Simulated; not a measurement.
**C₃H₇FOZn: a spread of methods and bases**

How do the results and run time of C₃H₇FOZn respond when the settings are drawn wide?

Program: an electronic-structure code, Gaussian basis. Level of theory: the settings change from run to run. These are calculated values, not measurements.

### 1 The geometry

The structure was relaxed beforehand with PBE0-D4 in a triple-zeta def2 set.

SMILES `CC(C)[O][Zn][F]`, 13 atoms, charge 0, spin multiplicity 1.

Atoms are counted from 1 here; the program's logs count them from 0.

Bond lengths: C1–C2 1.517 Å, C1–H7 1.093 Å, C1–H8 1.098 Å, C1–H9 1.091 Å, C2–C3 1.517 Å, C2–O4 1.408 Å, C2–H10 1.099 Å, C3–H11 1.098 Å, C3–H12 1.093 Å, C3–H13 1.091 Å, O4–Zn5 1.764 Å, Zn5–F6 1.741 Å. Angles: C2–C1–H7 111.7°, C2–C1–H8 110.2°, C2–C1–H9 110.5°, H7–C1–H8 107.5°, H7–C1–H9 108.5°, H8–C1–H9 108.3°, C1–C2–C3 111.8°, C1–C2–O4 111.4°, C1–C2–H10 108.3°, C3–C2–O4 111.4°, C3–C2–H10 108.3°, O4–C2–H10 105.4°, C2–C3–H11 110.3°, C2–C3–H12 111.7°, C2–C3–H13 110.5°, H11–C3–H12 107.5°, H11–C3–H13 108.3°, H12–C3–H13 108.5° and more.

As a file:

```xyz
13

C    -0.6647   -0.2237    1.2445
C     0.5717    0.1563    0.4519
C     0.9507   -0.9182   -0.5497
O     0.4164    1.4085   -0.1727
Zn   -0.8242    1.6921   -1.3947
F    -2.0010    2.1062   -2.6096
H    -0.5138   -1.1473    1.8092
H    -1.5146   -0.3863    0.5682
H    -0.9294    0.5715    1.9436
H     1.4071    0.2818    1.1554
H     0.1247   -1.0913   -1.2525
H     1.1677   -1.8698   -0.0577
H     1.8297   -0.6145   -1.1211
```

### 2 B3LYP/STO-3G

Set apart from the defaults: D3(BJ) with three-body dispersion.

Contents of in.yaml:

```yaml
crystal:
  periodic: [false, false, false]
  atoms:
    - {symbol: C, position_ang: [-0.664652, -0.223730, 1.244471]}
    - {symbol: C, position_ang: [0.571713, 0.156286, 0.451888]}
    - {symbol: C, position_ang: [0.950747, -0.918154, -0.549699]}
    - {symbol: O, position_ang: [0.416362, 1.408516, -0.172745]}
    - {symbol: Zn, position_ang: [-0.824246, 1.692077, -1.394684]}
    - {symbol: F, position_ang: [-2.000957, 2.106223, -2.609631]}
    - {symbol: H, position_ang: [-0.513766, -1.147312, 1.809243]}
    - {symbol: H, position_ang: [-1.514617, -0.386288, 0.568164]}
    - {symbol: H, position_ang: [-0.929380, 0.571462, 1.943644]}
    - {symbol: H, position_ang: [1.407103, 0.281798, 1.155396]}
    - {symbol: H, position_ang: [0.124721, -1.091335, -1.252470]}
    - {symbol: H, position_ang: [1.167691, -1.869779, -0.057674]}
    - {symbol: H, position_ang: [1.829679, -0.614463, -1.121104]}
basis:
  gaussian: {orbitals: STO-3G}
hamiltonian: {xc: {name: B3LYP}, dispersion: d3bjatm}
output: {forces: true}
```

On the command line:

```
> dft run in.yaml --threads 4 --pin off --events-out ev --progress --plain --max-ram 11315MiB
```

Standard output, shortened:

```text
Functional definition: B3LYP
  name "B3LYP"
  cite "Stephens, Devlin, Chabalowski & Frisch, J. Phys. Chem. 98, 11623 (1994) doi:10.1021/j100096a001"
  cite "Becke, Phys. Rev. A 38, 3098 (1988) doi:10.1103/PhysRevA.38.3098"
  cite "Lee, Yang & Parr, Phys. Rev. B 37, 785 (1988) doi:10.1103/PhysRevB.37.785"
  cite "Vosko, Wilk & Nusair, Can. J. Phys. 58, 1200 (1980) doi:10.1139/p80-159"
[...]
624 factors; integrals over basis functions are off by at most 2.1e-4 eV
[...]
mean field -55737.83137702 eV, -2048.3275226465 hartree, gradient 1.7e-8 eV, S^2 0.000000; 6 other end points of the search recorded, 0 dependent functions left out
[...]
reference -55737.83158840 eV, -2048.3275304147 hartree; 36, 36 occupied and 14, 14 virtual orbitals, 624 factors
Total energy: -55738.29974611 eV, -2048.3447348932 hartree
Atom 0 at    -0.664652    -0.223730     1.244471 Å, force    -1.325167    -0.715053     0.723954 eV/Å
Atom 1 at     0.571713     0.156286     0.451888 Å, force     0.754711     0.014852     0.673869 eV/Å
Atom 2 at     0.950747    -0.918154    -0.549699 Å, force     0.182607    -1.361038    -0.948997 eV/Å
Atom 3 at     0.416362     1.408516    -0.172745 Å, force    -4.170026     3.101815    -4.940689 eV/Å
Atom 4 at    -0.824246     1.692077    -1.394684 Å, force    -0.170899     0.660972    -0.409269 eV/Å
Atom 5 at    -2.000957     2.106223    -2.609631 Å, force     3.957947    -1.349074     4.069619 eV/Å
Atom 6 at    -0.513766    -1.147312     1.809243 Å, force     0.105091    -0.254410     0.230119 eV/Å
Atom 7 at    -1.514617    -0.386288     0.568164 Å, force    -0.110308     0.016647    -0.070501 eV/Å
Atom 8 at    -0.929380     0.571462     1.943644 Å, force    -0.094666     0.253050     0.232556 eV/Å
Atom 9 at     1.407103     0.281798     1.155396 Å, force     0.523987    -0.190991     0.545775 eV/Å
Atom 10 at     0.124721    -1.091335    -1.252470 Å, force    -0.079180     0.003154    -0.106683 eV/Å
Atom 11 at     1.167691    -1.869779    -0.057674 Å, force     0.138657    -0.268906     0.191816 eV/Å
Atom 12 at     1.829679    -0.614463    -1.121104 Å, force     0.287245     0.088981    -0.191569 eV/Å
Dipole moment:     0.001137    -0.171192     0.067517 e Å
```

Wall time 16 s (4 threads of Arm Neoverse V2, shared host).

Largest force 7.171 eV/Å, dipole 0.88 D.

### 3 r2SCAN/def2-SVP

Set apart from the defaults: D3(BJ) dispersion.

Edit in.yaml of step 2 so:

```diff
@@ -17,4 +17,4 @@
 basis:
-  gaussian: {orbitals: STO-3G}
-hamiltonian: {xc: {name: B3LYP}, dispersion: d3bjatm}
+  gaussian: {orbitals: def2-SVP}
+hamiltonian: {xc: {name: r2SCAN}, dispersion: d3bj}
 output: {forces: true}
```

The command is unchanged.

Standard output, shortened:

```text
Warning: the engine holds no damping parameters fitted to this dispersion correction and functional, so the run takes those fitted to r2scan beside the three-body term, which d3bj leaves out (hamiltonian.dispersion, under Limitations)
Functional definition: r2SCAN
  name "r2SCAN"
  cite "Furness, Kaplan, Ning, Perdew & Sun, J. Phys. Chem. Lett. 11, 8208 (2020) doi:10.1021/acs.jpclett.0c02405"
  cite "Furness, Kaplan, Ning, Perdew & Sun, J. Phys. Chem. Lett. 11, 9248 (2020) doi:10.1021/acs.jpclett.0c03077"
  parent r2scan
[...]
1529 factors; their error is unknown
[...]
mean field -56392.52499526 eV, -2072.3870693494 hartree, gradient 9.3e-6 eV, S^2 0.000000; 0 other end points of the search recorded, 0 dependent functions left out
[...]
reference -56392.52501463 eV, -2072.3870700613 hartree; 36, 36 occupied and 100, 100 virtual orbitals, 1529 factors
Total energy: -56392.60246151 eV, -2072.3899161815 hartree
[...]
Atom 2 at     0.950747    -0.918154    -0.549699 Å, force    -0.010660     0.070126     0.111627 eV/Å
Atom 3 at     0.416362     1.408516    -0.172745 Å, force     0.017521     0.181164    -0.054059 eV/Å
Atom 4 at    -0.824246     1.692077    -1.394684 Å, force    -0.226691    -0.045911    -0.185414 eV/Å
Atom 5 at    -2.000957     2.106223    -2.609631 Å, force     0.213264    -0.047472     0.209426 eV/Å
Atom 6 at    -0.513766    -1.147312     1.809243 Å, force     0.014628    -0.263399     0.176509 eV/Å
Atom 7 at    -1.514617    -0.386288     0.568164 Å, force    -0.226947    -0.021126    -0.204850 eV/Å
Atom 8 at    -0.929380     0.571462     1.943644 Å, force    -0.083125     0.236497     0.192871 eV/Å
Atom 9 at     1.407103     0.281798     1.155396 Å, force     0.255154     0.016710     0.223557 eV/Å
Atom 10 at     0.124721    -1.091335    -1.252470 Å, force    -0.235207    -0.017439    -0.195777 eV/Å
Atom 11 at     1.167691    -1.869779    -0.057674 Å, force     0.070931    -0.287639     0.113833 eV/Å
Atom 12 at     1.829679    -0.614463    -1.121104 Å, force     0.246597     0.094678    -0.173561 eV/Å
Dipole moment:     0.174087    -0.288449     0.267930 e Å
```

Run time: 4.1 s. Hardware: 4 threads of Arm Neoverse V2, shared host.

Largest force 0.340 eV/Å, dipole 2.07 D.

### 4 B97M-V/pcseg-2

Edit in.yaml of step 3 so:

```diff
@@ -17,4 +17,4 @@
 basis:
-  gaussian: {orbitals: def2-SVP}
-hamiltonian: {xc: {name: r2SCAN}, dispersion: d3bj}
+  gaussian: {orbitals: pcseg-2}
+hamiltonian: {xc: {name: B97M-V}}
 output: {forces: true}
```

Launched as before.

Standard output, shortened:

```text
Functional definition: B97M-V
  name "B97M-V"
  cite "Mardirossian & Head-Gordon, J. Chem. Phys. 142, 074111 (2015) doi:10.1063/1.4907719"
  cite "Becke, J. Chem. Phys. 107, 8554 (1997) doi:10.1063/1.475007"
  cite "Vydrov & Van Voorhis, J. Chem. Phys. 133, 244103 (2010) doi:10.1063/1.3521275"
  # Of w^i u^j: cxij and so on, Table III.
[...]
  gx(w, u) = cx00 + cx01*u + cx02*u^2 + (cx10 + cx11*u)*w
  gss(w, u) = css00 + css02*u^2 + css10*w + (css32*w^3 + css42*w^4)*u^2
  gos(w, u) = cos00 + cos01*u + cos03*u^3 + cos10*w + cos32*w^3*u^2
[...]
      + integral(e_c_pw_mod_opposite_spin*gos(b97_w_opposite, b97_u_opposite)) + vv10(b, c)
1606 factors; their error is unknown
[...]
mean field -56402.80089703 eV, -2072.7647017742 hartree, gradient 8.5e-5 eV, S^2 0.000000; 0 other end points of the search recorded, 0 dependent functions left out
[...]
Atom 3 at     0.416362     1.408516    -0.172745 Å, force     0.002409     0.079927    -0.028672 eV/Å
Atom 4 at    -0.824246     1.692077    -1.394684 Å, force    -0.183558    -0.016688    -0.158035 eV/Å
Atom 5 at    -2.000957     2.106223    -2.609631 Å, force     0.218501    -0.057164     0.217844 eV/Å
Atom 6 at    -0.513766    -1.147312     1.809243 Å, force    -0.039040     0.184116    -0.109333 eV/Å
Atom 7 at    -1.514617    -0.386288     0.568164 Å, force     0.162276     0.044001     0.110008 eV/Å
Atom 8 at    -0.929380     0.571462     1.943644 Å, force     0.041181    -0.175771    -0.149857 eV/Å
Atom 9 at     1.407103     0.281798     1.155396 Å, force    -0.155567     0.008785    -0.143100 eV/Å
Atom 10 at     0.124721    -1.091335    -1.252470 Å, force     0.144492     0.051897     0.129665 eV/Å
Atom 11 at     1.167691    -1.869779    -0.057674 Å, force    -0.041997     0.185126    -0.106461 eV/Å
Atom 12 at     1.829679    -0.614463    -1.121104 Å, force    -0.193125    -0.075166     0.110392 eV/Å
Dipole moment:     0.210946    -0.312475     0.310293 e Å
```

It took 20 s on 4 threads of Arm Neoverse V2, shared host.

Largest force 0.314 eV/Å, dipole 2.35 D.

### 5 PBE/aug-cc-pVDZ

This run has unrestricted orbitals, high accuracy.

Edit in.yaml of step 4 so:

```diff
@@ -17,4 +17,6 @@
 basis:
-  gaussian: {orbitals: pcseg-2}
-hamiltonian: {xc: {name: B97M-V}}
+  gaussian: {orbitals: aug-cc-pVDZ}
+magnetization: {spin_polarized: true, initial_magnetization: 0}
+hamiltonian: {xc: {name: PBE}}
+accuracy: high
 output: {forces: true}
```

Launched as before.

Standard output, shortened:

```text
Functional definition: PBE
  name "PBE"
  cite "Perdew, Burke & Ernzerhof, Phys. Rev. Lett. 77, 3865 (1996) doi:10.1103/PhysRevLett.77.3865"
  parent pbe
[...]
4740 factors; integrals over basis functions are off by at most 4.4e-9 eV
[...]
mean field -56396.04971463 eV, -2072.5166003973 hartree, gradient 2.6e-8 eV, S^2 0.000000; 0 other end points of the search recorded, 0 dependent functions left out
[...]
reference -56396.04972588 eV, -2072.5166008105 hartree; 36, 36 occupied and 201, 201 virtual orbitals, 4740 factors
Total energy: -56396.04972588 eV, -2072.5166008105 hartree
Atom 0 at    -0.664652    -0.223730     1.244471 Å, force     0.031057     0.010778     0.023617 eV/Å
Atom 1 at     0.571713     0.156286     0.451888 Å, force    -0.170141    -0.455002     0.022230 eV/Å
Atom 2 at     0.950747    -0.918154    -0.549699 Å, force     0.031124     0.011042     0.023864 eV/Å
Atom 3 at     0.416362     1.408516    -0.172745 Å, force     0.255220     0.773201    -0.070547 eV/Å
Atom 4 at    -0.824246     1.692077    -1.394684 Å, force    -0.041438    -0.078353    -0.006869 eV/Å
Atom 5 at    -2.000957     2.106223    -2.609631 Å, force    -0.226600     0.113436    -0.247125 eV/Å
Atom 6 at    -0.513766    -1.147312     1.809243 Å, force     0.061242    -0.385651     0.249058 eV/Å
Atom 7 at    -1.514617    -0.386288     0.568164 Å, force    -0.328718    -0.060998    -0.263190 eV/Å
Atom 8 at    -0.929380     0.571462     1.943644 Å, force    -0.114430     0.320137     0.299157 eV/Å
Atom 9 at     1.407103     0.281798     1.155396 Å, force     0.352344     0.106604     0.276265 eV/Å
Atom 10 at     0.124721    -1.091335    -1.252470 Å, force    -0.320572    -0.064440    -0.272358 eV/Å
Atom 11 at     1.167691    -1.869779    -0.057674 Å, force     0.102296    -0.403269     0.203497 eV/Å
Atom 12 at     1.829679    -0.614463    -1.121104 Å, force     0.368616     0.112515    -0.237600 eV/Å
Dipole moment:     0.216879    -0.329094     0.322044 e Å
```

Wall time 38 s (4 threads of Arm Neoverse V2, shared host); peak memory 2 GiB.

Largest force 0.817 eV/Å, dipole 2.44 D, ⟨S²⟩ 0.000.

### 6 SVWN5/def2-mTZVP

Options: the search for lower states set to light.

Edit in.yaml of step 5 so:

```diff
@@ -17,6 +17,5 @@
 basis:
-  gaussian: {orbitals: aug-cc-pVDZ}
-magnetization: {spin_polarized: true, initial_magnetization: 0}
-hamiltonian: {xc: {name: PBE}}
-accuracy: high
+  gaussian: {orbitals: def2-mTZVP}
+hamiltonian: {xc: {name: SVWN5}}
+scf: {lower_state_search: light}
 output: {forces: true}
```

The command is unchanged.

Standard output, shortened:

```text
Functional definition: SVWN5
  name "SVWN5"
  cite "Dirac, Proc. Camb. Phil. Soc. 26, 376 (1930) doi:10.1017/S0305004100016108"
  cite "Slater, Phys. Rev. 81, 385 (1951) doi:10.1103/PhysRev.81.385"
  cite "Vosko, Wilk & Nusair, Can. J. Phys. 58, 1200 (1980) doi:10.1139/p80-159"
[...]
1533 factors; their error is unknown
[...]
mean field -56272.72784887 eV, -2067.9846054212 hartree, gradient 2.2e-5 eV, S^2 0.000000; 0 other end points of the search recorded, 0 dependent functions left out
[...]
reference -56272.72789613 eV, -2067.9846071578 hartree; 36, 36 occupied and 118, 118 virtual orbitals, 1533 factors
Total energy: -56272.72789613 eV, -2067.9846071578 hartree
Atom 0 at    -0.664652    -0.223730     1.244471 Å, force     0.496426     0.141214    -0.299431 eV/Å
Atom 1 at     0.571713     0.156286     0.451888 Å, force    -0.553655    -0.333171    -0.370108 eV/Å
[...]
Atom 3 at     0.416362     1.408516    -0.172745 Å, force    -0.151963     0.161401    -0.198593 eV/Å
Atom 4 at    -0.824246     1.692077    -1.394684 Å, force    -0.098975    -0.120691    -0.041696 eV/Å
Atom 5 at    -2.000957     2.106223    -2.609631 Å, force     0.372315    -0.099848     0.372210 eV/Å
Atom 6 at    -0.513766    -1.147312     1.809243 Å, force     0.042732    -0.271124     0.169878 eV/Å
Atom 7 at    -1.514617    -0.386288     0.568164 Å, force    -0.205957    -0.027252    -0.234625 eV/Å
Atom 8 at    -0.929380     0.571462     1.943644 Å, force    -0.072289     0.236451     0.181493 eV/Å
Atom 9 at     1.407103     0.281798     1.155396 Å, force     0.265907     0.080753     0.208459 eV/Å
Atom 10 at     0.124721    -1.091335    -1.252470 Å, force    -0.261003    -0.003507    -0.173438 eV/Å
Atom 11 at     1.167691    -1.869779    -0.057674 Å, force     0.067034    -0.281548     0.142834 eV/Å
Atom 12 at     1.829679    -0.614463    -1.121104 Å, force     0.238102     0.102983    -0.163425 eV/Å
Dipole moment:     0.222203    -0.338781     0.330556 e Å
```

Wall time 1.4 s (4 threads of Arm Neoverse V2, shared host).

Largest force 0.745 eV/Å, dipole 2.51 D.

### 7 PBE-QIDH/def2-mTZVPP

Edit in.yaml of step 6 so:

```diff
@@ -17,5 +17,4 @@
 basis:
-  gaussian: {orbitals: def2-mTZVP}
-hamiltonian: {xc: {name: SVWN5}}
-scf: {lower_state_search: light}
+  gaussian: {orbitals: def2-mTZVPP}
+hamiltonian: {xc: {name: PBE-QIDH}}
 output: {forces: true}
```

Launched as before.

Standard output, shortened:

```text
Functional definition: PBE-QIDH
  name "PBE-QIDH"
  cite "Brémond, Sancho-García, Pérez-Jiménez & Adamo, J. Chem. Phys. 141, 031101 (2014) doi:10.1063/1.4890314"
  cite "Perdew, Burke & Ernzerhof, Phys. Rev. Lett. 77, 3865 (1996) doi:10.1103/PhysRevLett.77.3865"
[...]
1652 factors; integrals over basis functions are off by at most 9.8e-4 eV
[...]
mean field -56374.74769000 eV, -2071.7337654311 hartree, gradient 3.5e-6 eV, S^2 0.000000; 0 other end points of the search recorded, 0 dependent functions left out
10 core orbitals not correlated: weight in the atoms' cores, before any rotation towards them, 1.000 or more for the frozen orbitals, at most 0.000 for the correlated occupied ones
reference -56374.74770183 eV, -2071.7337658659 hartree; 26, 26 occupied and 137, 137 virtual orbitals, 1652 factors
second order -42.24552886 eV of doubles, -0.00000000 eV of singles
[...]
Atom 3 at     0.416362     1.408516    -0.172745 Å, force     0.089785    -0.099346     0.118877 eV/Å
Atom 4 at    -0.824246     1.692077    -1.394684 Å, force    -0.142788     0.077974    -0.158062 eV/Å
Atom 5 at    -2.000957     2.106223    -2.609631 Å, force    -0.005073    -0.006968    -0.002003 eV/Å
Atom 6 at    -0.513766    -1.147312     1.809243 Å, force    -0.009325     0.127744    -0.085992 eV/Å
Atom 7 at    -1.514617    -0.386288     0.568164 Å, force     0.132674     0.018991     0.095672 eV/Å
Atom 8 at    -0.929380     0.571462     1.943644 Å, force     0.054972    -0.103661    -0.113095 eV/Å
Atom 9 at     1.407103     0.281798     1.155396 Å, force    -0.141668    -0.039520    -0.111887 eV/Å
Atom 10 at     0.124721    -1.091335    -1.252470 Å, force     0.117339     0.025965     0.112616 eV/Å
Atom 11 at     1.167691    -1.869779    -0.057674 Å, force    -0.035418     0.138704    -0.057360 eV/Å
Atom 12 at     1.829679    -0.614463    -1.121104 Å, force    -0.131424    -0.023648     0.093769 eV/Å
Dipole moment:     0.187722    -0.325595     0.294487 e Å
```

Run time: 14 s. Hardware: 4 threads of Arm Neoverse V2, shared host.

Largest force 0.268 eV/Å, dipole 2.29 D.

### 8 wB97X-V/cc-pVTZ

Options: multiplicity 3, atoms shaken by 0.03 Å, a point charge of 1.00 e beside it.

Contents of in.yaml:

```yaml
crystal:
  periodic: [false, false, false]
  atoms:
    - {symbol: C, position_ang: [-0.659142, -0.224121, 1.268733]}
    - {symbol: C, position_ang: [0.523524, 0.212861, 0.464116]}
    - {symbol: C, position_ang: [0.963170, -0.959267, -0.567927]}
    - {symbol: O, position_ang: [0.424747, 1.389752, -0.165686]}
    - {symbol: Zn, position_ang: [-0.839701, 1.679616, -1.399370]}
    - {symbol: F, position_ang: [-2.023274, 2.115802, -2.541265]}
    - {symbol: H, position_ang: [-0.558257, -1.223969, 1.755606]}
    - {symbol: H, position_ang: [-1.540436, -0.442775, 0.517140]}
    - {symbol: H, position_ang: [-0.875030, 0.549287, 2.015036]}
    - {symbol: H, position_ang: [1.407138, 0.282883, 1.158160]}
    - {symbol: H, position_ang: [0.073653, -1.080484, -1.220358]}
    - {symbol: H, position_ang: [1.180886, -1.841967, -0.045182]}
    - {symbol: H, position_ang: [1.842501, -0.569607, -1.126946]}
basis:
  gaussian: {orbitals: cc-pVTZ, point_charges: [{charge: 1.00, position_ang: [4.758, 0.356, -0.652]}]}
magnetization: {spin_polarized: true, initial_magnetization: 2}
hamiltonian: {xc: {name: wB97X-V}}
output: {forces: true}
```

Same command.

Standard output, shortened:

```text
Functional definition: wB97X-V
  name "wB97X-V"
  cite "Mardirossian & Head-Gordon, Phys. Chem. Chem. Phys. 16, 9904 (2014) doi:10.1039/C3CP54374A"
  cite "Becke, J. Chem. Phys. 107, 8554 (1997) doi:10.1063/1.475007"
  cite "Vydrov & Van Voorhis, J. Chem. Phys. 133, 244103 (2010) doi:10.1063/1.3521275"
[...]
      + integral(e_c_pw_opposite_spin*poly(b97_u_opposite, cos0, cos1)) + vv10(b, c)
1809 factors; their error is unknown
375 factors; integrals over basis functions are off by at most 1.3e-5 eV
[...]
mean field -56401.63214154 eV, -2072.7217508021 hartree, gradient 2.4e-6 eV, S^2 2.007670; 6 other end points of the search recorded, 0 dependent functions left out
[...]
reference -56401.63214225 eV, -2072.7217508284 hartree; 37, 35 occupied and 279, 281 virtual orbitals, 1809 factors
Total energy: -56401.63214225 eV, -2072.7217508284 hartree
[...]
Atom 3 at     0.424747     1.389752    -0.165686 Å, force     2.511180    -0.258907     2.051905 eV/Å
Atom 4 at    -0.839701     1.679616    -1.399370 Å, force    -1.278092    -0.002574    -1.951270 eV/Å
Atom 5 at    -2.023274     2.115802    -2.541265 Å, force    -1.701338     0.835257    -1.334877 eV/Å
Atom 6 at    -0.558257    -1.223969     1.755606 Å, force     0.589392     0.815732    -0.169986 eV/Å
Atom 7 at    -1.540436    -0.442775     0.517140 Å, force     1.258626     0.939584     1.608784 eV/Å
Atom 8 at    -0.875030     0.549287     2.015036 Å, force    -0.385399    -0.264260    -0.211412 eV/Å
Atom 9 at     1.407138     0.282883     1.158160 Å, force    -0.453530    -0.049853    -0.348803 eV/Å
Atom 10 at     0.073653    -1.080484    -1.220358 Å, force     0.820246    -0.102278    -0.044160 eV/Å
Atom 11 at     1.180886    -1.841967    -0.045182 Å, force     0.291255    -1.150144     1.148543 eV/Å
Atom 12 at     1.842501    -0.569607    -1.126946 Å, force    -0.654317    -0.433262     0.014479 eV/Å
Dipole moment:     0.241133    -0.776032     1.229420 e Å
```

Run time: 2.3 min. Hardware: 4 threads of Arm Neoverse V2, shared host; peak memory 2.7 GiB.

Largest force 3.719 eV/Å, dipole 7.08 D, ⟨S²⟩ 2.008.

[end of part 1 of 2]
